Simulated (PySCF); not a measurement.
**Diboron dioxide (B₂O₂): electronic excitations at several levels of theory**

Aim: compute the electronic excitations of Diboron dioxide (B₂O₂) (`O=BB=O`) at several levels, and see how far they spread and what each costs.

Computed with PySCF 2.14.0, with density-fitted response routines of our own, on a single molecule in the gas phase. Atoms count from 0, in the outputs and in this text.

**Experimental background.**

From NIST CCCBDB Release 22 (SRD 101), experimental dipoles, for the gas: dipole moment 0 D.

The runs below are set against these values where they give the same quantity.

## 1. Starting geometry

4 atoms, charge 0, multiplicity 1; geometry from: GFN2-xTB.

Bonds of the start (Å): O0–B1 1.19, B1–B2 1.62, B2–O3 1.19.

## 2. Optimising the geometry at PBE0-D3(BJ)/def2-SVP

What the job is given:

```
{"job": {"xc": "PBE0", "basis": "def2-SVP", "d3": "d3bj", "grid": 1, "kind": "geom"}, "charge": 0, "multiplicity": 1}
O     -1.973180    -0.031070    -0.502720
B     -0.796580    -0.009600    -0.339800
B      0.806770     0.015880    -0.117900
O      1.983460     0.034340     0.043060
```

Standard output:

```text
step   0  E = -199.85271952  max force = 0.021639
step   1  E = -199.85364194  max force = 0.003088
step   2  E = -199.85364746  max force = 0.000183
optimisation converged
```

Wall time 1.7 s (1 thread, shared host).

Along the way:

| step | energy from step 0 (eV) | largest force component (eV/Å) |
| --- | --- | --- |
| 0 | 0.0000 | 1.1127 |
| 1 | -0.0251 | 0.1588 |
| 2 | -0.0253 | 0.0094 |

Distances of close pairs at the start and the end, largest changes first:

| bond | before (Å) | after (Å) | change (Å) |
| --- | --- | --- | --- |
| B1–B2 | 1.619 | 1.652 | +0.033 |
| B2–O3 | 1.188 | 1.199 | +0.011 |
| O0–B1 | 1.188 | 1.199 | +0.011 |

The next job starts from the end point, and lists it.

| at the end point | value |
| --- | --- |
| point group (found at 0.08 Å tolerance) | D∞h |
| rotational constants (GHz, main isotopes) | 3.456, 3.456 |
| dipole moment (D) | 0.00 |

## 3. TDDFT and polarisability: PBE0/aug-cc-pVDZ

What the job is given:

```
{"job": {"kind": "uv", "xc": "PBE0", "basis": "aug-cc-pVDZ"}, "charge": 0, "multiplicity": 1}
O     -2.000947    -0.034592    -0.503945
B     -0.813153    -0.011797    -0.341120
B      0.823291     0.017481    -0.116995
O      2.011279     0.038458     0.044700
```

Method: TDDFT PBE0/aug-cc-pVDZ, vertical, gas phase, core orbitals frozen in the response.

Standard output:

```text
coarse grid: 4344 points
cycle   1  E = -199.7497893727  dE =  5.879e-01  |g| = 1.105e+00  |ddm| = 7.939e+00
cycle   2  E = -197.9943890407  dE =  1.755e+00  |g| = 3.032e+00  |ddm| = 4.542e+00
cycle   3  E = -200.0162596331  dE = -2.022e+00  |g| = 6.353e-02  |ddm| = 3.545e+00
cycle   4  E = -200.0171278530  dE = -8.682e-04  |g| = 3.965e-02  |ddm| = 2.949e-01
cycle   5  E = -200.0175222632  dE = -3.944e-04  |g| = 9.027e-03  |ddm| = 1.216e-01
cycle   6  E = -200.0175374738  dE = -1.521e-05  |g| = 2.127e-03  |ddm| = 1.016e-02
cycle   7  E = -200.0175383742  dE = -9.004e-07  |g| = 2.026e-04  |ddm| = 2.629e-03
final grid: 44832 points
cycle   8  E = -200.0255279050  dE =  1.213e-05  |g| = 1.440e-02  |ddm| = 1.461e-01
cycle   9  E = -200.0253252834  dE =  2.026e-04  |g| = 3.495e-02  |ddm| = 5.736e-02
cycle  10  E = -200.0255701888  dE = -2.449e-04  |g| = 2.079e-04  |ddm| = 4.031e-02
cycle  11  E = -200.0255701957  dE = -6.916e-09  |g| = 9.610e-05  |ddm| = 4.825e-04
cycle  12  E = -200.0255701967  dE = -1.017e-09  |g| = 6.952e-05  |ddm| = 2.278e-04
cycle  13  E = -200.0255701976  dE = -9.567e-10  |g| = 5.911e-06  |ddm| = 8.562e-05
converged SCF energy = -200.0255701976

Static polarisability (au): isotropic 29.652, principal 22.263 22.263 44.431

Singlet excitations
state   eV       nm        f      main configurations
  1   6.4796    191.3   0.00000   H->L 0.46, H-1->L+1 0.46
  2   6.6902    185.3   0.00000   H-1->L+1 0.48, H->L 0.48
  3   6.6902    185.3   0.00000   H->L+1 0.48, H-1->L 0.48
  4   7.0061    177.0   0.00000   H-2->L 0.46, H-3->L+1 0.46
  5   7.2555    170.9   0.00000   H-3->L+1 0.48, H-2->L 0.48
  6   7.2555    170.9   0.00000   H-2->L+1 0.48, H-3->L 0.48
  7   8.2983    149.4   0.00067   H-4->L 0.99
  8   8.2983    149.4   0.00067   H-4->L+1 0.99
  9   8.7876    141.1   0.00000   H-5->L 0.98
 10   8.7876    141.1   0.00000   H-5->L+1 0.98

Triplet excitations (Tamm-Dancoff, eV): 5.5770 5.9683 5.9683 5.9826
```

Run time: 2.2 s. Hardware: 1 thread, shared host.

The orbitals next to the gap, with their largest atomic shares:

| orbital | eV | atoms |
| --- | --- | --- |
| HOMO−3 | -11.57 | O0 36 %, O3 36 %, B1 14 % |
| HOMO−2 | -11.57 | O0 36 %, O3 36 %, B1 14 % |
| HOMO−1 | -11.01 | O3 39 %, O0 39 %, B2 11 % |
| HOMO | -11.01 | O3 39 %, O0 39 %, B2 11 % |
| LUMO | -2.47 | B2 36 %, B1 36 %, O3 14 % |
| LUMO+1 | -2.47 | B2 36 %, B1 36 %, O3 14 % |
| LUMO+2 | 0.03 | B1 48 %, B2 48 % |

Ground-state properties from the same run:

| property | computed | measured |
| --- | --- | --- |
| dipole moment (D) | 0.00 | 0.00 |
| polarisability (Å³) | 4.39 | – |
| HOMO–LUMO gap (eV) | 8.54 | – |
| −ε(HOMO) (eV) | 11.01 | – |

Measured: gas; NIST CCCBDB Release 22 (SRD 101), experimental dipoles.

## 4. TDDFT and polarisability: PBE0/aug-cc-pVTZ

What the job is given:

```
{"job": {"kind": "uv", "xc": "PBE0", "basis": "aug-cc-pVTZ"}, "charge": 0, "multiplicity": 1}
O     -2.000947    -0.034592    -0.503945
B     -0.813153    -0.011797    -0.341120
B      0.823291     0.017481    -0.116995
O      2.011279     0.038458     0.044700
```

Level: TDDFT PBE0/aug-cc-pVTZ, vertical, gas phase, core orbitals frozen in the response.

Standard output:

```text
coarse grid: 4344 points
cycle   1  E = -199.7987118961  dE =  5.820e-01  |g| = 1.163e+00  |ddm| = 5.756e+00
cycle   2  E = -197.9709230079  dE =  1.828e+00  |g| = 3.148e+00  |ddm| = 4.640e+00
cycle   3  E = -200.0752972079  dE = -2.104e+00  |g| = 8.219e-02  |ddm| = 3.284e+00
cycle   4  E = -200.0766744616  dE = -1.377e-03  |g| = 5.080e-02  |ddm| = 2.964e-01
cycle   5  E = -200.0772775968  dE = -6.031e-04  |g| = 1.110e-02  |ddm| = 7.839e-02
cycle   6  E = -200.0773004600  dE = -2.286e-05  |g| = 2.301e-03  |ddm| = 1.366e-02
cycle   7  E = -200.0773014553  dE = -9.953e-07  |g| = 2.224e-04  |ddm| = 2.785e-03
final grid: 44832 points
cycle   8  E = -200.0732534879  dE = -7.070e-06  |g| = 1.608e-02  |ddm| = 1.234e-01
cycle   9  E = -200.0730297968  dE =  2.237e-04  |g| = 3.805e-02  |ddm| = 5.739e-02
cycle  10  E = -200.0732998848  dE = -2.701e-04  |g| = 5.419e-04  |ddm| = 4.178e-02
cycle  11  E = -200.0732999530  dE = -6.822e-08  |g| = 1.352e-04  |ddm| = 8.708e-04
cycle  12  E = -200.0732999563  dE = -3.249e-09  |g| = 6.771e-05  |ddm| = 2.206e-04
cycle  13  E = -200.0732999570  dE = -7.446e-10  |g| = 2.428e-05  |ddm| = 9.447e-05
converged SCF energy = -200.0732999570

Static polarisability (au): isotropic 29.974, principal 22.678 22.678 44.564

Singlet excitations
state   eV       nm        f      main configurations
  1   6.4497    192.2   0.00000   H->L 0.48, H-1->L+1 0.48
  2   6.6422    186.7   0.00000   H->L+1 0.42, H-1->L 0.42
  3   6.6422    186.7   0.00000   H-1->L+1 0.42, H->L 0.42
  4   6.9809    177.6   0.00000   H-2->L 0.47, H-3->L+1 0.47
  5   7.2115    171.9   0.00000   H-3->L+1 0.49, H-2->L 0.49
  6   7.2115    171.9   0.00000   H-3->L 0.49, H-2->L+1 0.49
  7   8.1969    151.3   0.00059   H-4->L 0.98
  8   8.1969    151.3   0.00059   H-4->L+1 0.98
  9   8.6746    142.9   0.00000   H-5->L 0.97
 10   8.6746    142.9   0.00000   H-5->L+1 0.97

Triplet excitations (Tamm-Dancoff, eV): 5.5543 5.9341 5.9341 5.9667
```

It took 5.3 s on 1 thread, shared host.

In short: HOMO -10.99 eV, LUMO -2.48 eV; lowest singlet 6.45 eV.

## 5. Ultraviolet spectrum: PBE0/def2-TZVPD

What the job is given:

```
{"job": {"kind": "uv", "xc": "PBE0", "basis": "def2-TZVPD"}, "charge": 0, "multiplicity": 1}
O     -2.000947    -0.034592    -0.503945
B     -0.813153    -0.011797    -0.341120
B      0.823291     0.017481    -0.116995
O      2.011279     0.038458     0.044700
```

With the program's defaults for keys left out, this is: TDDFT PBE0/def2-TZVPD, vertical, gas phase, core orbitals frozen in the response.

Standard output:

```text
coarse grid: 4344 points
cycle   1  E = -199.7975539655  dE =  5.842e-01  |g| = 1.168e+00  |ddm| = 1.097e+01
cycle   2  E = -197.9442196817  dE =  1.853e+00  |g| = 3.163e+00  |ddm| = 5.162e+00
cycle   3  E = -200.0772974081  dE = -2.133e+00  |g| = 8.251e-02  |ddm| = 1.750e+00
cycle   4  E = -200.0787452671  dE = -1.448e-03  |g| = 5.026e-02  |ddm| = 2.534e-01
cycle   5  E = -200.0793395053  dE = -5.942e-04  |g| = 1.106e-02  |ddm| = 1.515e-01
cycle   6  E = -200.0793622392  dE = -2.273e-05  |g| = 2.296e-03  |ddm| = 2.849e-02
cycle   7  E = -200.0793632310  dE = -9.918e-07  |g| = 2.397e-04  |ddm| = 5.918e-03
final grid: 44832 points
cycle   8  E = -200.0801947815  dE = -6.755e-06  |g| = 1.576e-02  |ddm| = 3.202e-01
cycle   9  E = -200.0799773750  dE =  2.174e-04  |g| = 3.736e-02  |ddm| = 4.786e-02
cycle  10  E = -200.0802397419  dE = -2.624e-04  |g| = 5.179e-04  |ddm| = 1.904e-02
cycle  11  E = -200.0802398030  dE = -6.104e-08  |g| = 1.290e-04  |ddm| = 1.911e-03
cycle  12  E = -200.0802398057  dE = -2.750e-09  |g| = 7.039e-05  |ddm| = 4.763e-04
cycle  13  E = -200.0802398065  dE = -8.209e-10  |g| = 2.383e-05  |ddm| = 7.269e-05
converged SCF energy = -200.0802398065

Static polarisability (au): isotropic 30.005, principal 22.725 22.725 44.565

Singlet excitations
state   eV       nm        f      main configurations
  1   6.4498    192.2   0.00000   H->L 0.44, H-1->L+1 0.44
  2   6.6444    186.6   0.00000   H-1->L 0.41, H->L+1 0.41, H-1->L+1 0.08
  3   6.6444    186.6   0.00000   H-1->L+1 0.41, H->L 0.41, H->L+1 0.08
  4   6.9808    177.6   0.00000   H-2->L 0.41, H-3->L+1 0.41, H-2->L+1 0.08
  5   7.2129    171.9   0.00000   H-3->L 0.29, H-2->L+1 0.29, H-3->L+1 0.20
  6   7.2129    171.9   0.00000   H-3->L+1 0.29, H-2->L 0.29, H-2->L+1 0.20
  7   8.1965    151.3   0.00061   H-4->L 0.98
  8   8.1965    151.3   0.00061   H-4->L+1 0.98
  9   8.6697    143.0   0.00000   H-5->L 0.97
 10   8.6697    143.0   0.00000   H-5->L+1 0.97

Triplet excitations (Tamm-Dancoff, eV): 5.5532 5.9342 5.9342 5.9657
```

It took 4 s on 1 thread, shared host.

This run: HOMO -10.99 eV, LUMO -2.48 eV; lowest singlet 6.45 eV.

## 6. Excited states and response: PBE0/6-31+G*

What the job is given:

```
{"job": {"kind": "uv", "xc": "PBE0", "basis": "6-31+G*"}, "charge": 0, "multiplicity": 1}
O     -2.000947    -0.034592    -0.503945
B     -0.813153    -0.011797    -0.341120
B      0.823291     0.017481    -0.116995
O      2.011279     0.038458     0.044700
```

With the program's defaults for keys left out, this is: TDDFT PBE0/6-31+G*, vertical, gas phase, core orbitals frozen in the response.

Standard output:

```text
coarse grid: 4344 points
cycle   1  E = -199.7651844624  dE =  5.838e-01  |g| = 1.098e+00  |ddm| = 2.510e+00
cycle   2  E = -198.0330973059  dE =  1.732e+00  |g| = 3.018e+00  |ddm| = 2.554e+00
cycle   3  E = -200.0303893764  dE = -1.997e+00  |g| = 6.371e-02  |ddm| = 1.940e+00
cycle   4  E = -200.0311930356  dE = -8.037e-04  |g| = 3.922e-02  |ddm| = 9.907e-02
cycle   5  E = -200.0315781797  dE = -3.851e-04  |g| = 9.151e-03  |ddm| = 3.079e-02
cycle   6  E = -200.0315940433  dE = -1.586e-05  |g| = 2.007e-03  |ddm| = 4.575e-03
cycle   7  E = -200.0315948505  dE = -8.072e-07  |g| = 1.933e-04  |ddm| = 1.409e-03
final grid: 44832 points
cycle   8  E = -200.0051502793  dE =  1.028e-05  |g| = 1.425e-02  |ddm| = 2.639e-02
cycle   9  E = -200.0049529356  dE =  1.973e-04  |g| = 3.445e-02  |ddm| = 2.688e-02
cycle  10  E = -200.0051918498  dE = -2.389e-04  |g| = 1.836e-04  |ddm| = 1.929e-02
cycle  11  E = -200.0051918560  dE = -6.165e-09  |g| = 7.690e-05  |ddm| = 1.846e-04
cycle  12  E = -200.0051918566  dE = -6.040e-10  |g| = 5.611e-05  |ddm| = 7.075e-05
cycle  13  E = -200.0051918572  dE = -6.332e-10  |g| = 3.622e-06  |ddm| = 3.516e-05
converged SCF energy = -200.0051918572

Static polarisability (au): isotropic 26.209, principal 17.154 17.154 44.319

Singlet excitations
state   eV       nm        f      main configurations
  1   6.4952    190.9   0.00000   H->L 0.40, H-1->L+1 0.40, H->L+1 0.09
  2   6.7049    184.9   0.00000   H-1->L+1 0.49, H->L 0.49
  3   6.7049    184.9   0.00000   H-1->L 0.49, H->L+1 0.49
  4   7.0231    176.5   0.00000   H-2->L 0.41, H-3->L+1 0.41, H-2->L+1 0.08
  5   7.2714    170.5   0.00000   H-3->L+1 0.49, H-2->L 0.49
  6   7.2714    170.5   0.00000   H-2->L+1 0.49, H-3->L 0.49
  7   8.2653    150.0   0.00154   H-4->L 0.98
  8   8.2653    150.0   0.00154   H-4->L+1 0.98
  9   8.7629    141.5   0.00000   H-5->L 0.98
 10   8.7629    141.5   0.00000   H-5->L+1 0.98

Triplet excitations (Tamm-Dancoff, eV): 5.5811 5.9796 5.9796 5.9912
```

Wall time 1.7 s (1 thread, shared host).

This run: HOMO -10.99 eV, LUMO -2.43 eV; lowest singlet 6.50 eV.

## 7. Run by run: electronic excitations

Excitations and ground-state properties, with basis size and wall time:

| run | lowest singlet (eV) | brightest (eV) | f | gap (eV) | α (Å³) | μ (D) | functions | time |
| --- | --- | --- | --- | --- | --- | --- | --- | --- |
| PBE0/aug-cc-pVDZ | 6.48 | 8.30 | 0.001 | 8.54 | 4.39 | 0.00 | 92 | 2.2 s |
| PBE0/aug-cc-pVTZ | 6.45 | 8.20 | 0.001 | 8.50 | 4.44 | 0.00 | 184 | 5.3 s |
| PBE0/def2-TZVPD | 6.45 | 8.20 | 0.001 | 8.51 | 4.45 | 0.00 | 154 | 4 s |
| PBE0/6-31+G* | 6.50 | 8.27 | 0.002 | 8.56 | 3.88 | 0.00 | 72 | 1.7 s |

Measured dipole: 0.00 D (gas; NIST CCCBDB Release 22 (SRD 101), experimental dipoles).

## 8. Summary of results

```
                                quantity                        value
                             point group                          D∞h
    rotational constants (main isotopes)               3.46, 3.46 GHz
       lowest singlet (PBE0/aug-cc-pVDZ)  6.48 eV (191 nm), f = 0.000
brightest single state of those computed  state 7, 8.30 eV, f = 0.001
                          lowest triplet                      5.58 eV
             range of the lowest singlet              6.45 to 6.50 eV
```

What this shows: Single values in the summary come from the first run of each kind that ended normally (PBE0/aug-cc-pVDZ), which need not be the best level. Relaxing lowered the energy by 0.025 eV in 2 steps; the close pair that moved most is B1–B2, from 1.619 to 1.652 Å. No frequency check was run at this level, so the end point may be a saddle. The lowest singlet, at 6.48 eV, is HOMO→LUMO 0.46, HOMO−1→LUMO+1 0.46 and is dark. The lowest triplet lies 0.90 eV below the lowest singlet (triplets in Tamm-Dancoff, singlets in full TDDFT). The dipole moment, 0.00 D, compares with 0.00 D measured. The lowest singlet runs from 6.45 eV (PBE0/aug-cc-pVTZ) to 6.50 eV (PBE0/6-31+G*), while the orbital gap spans 8.50 to 8.56 eV. The lowest state need not be the same one in every run.
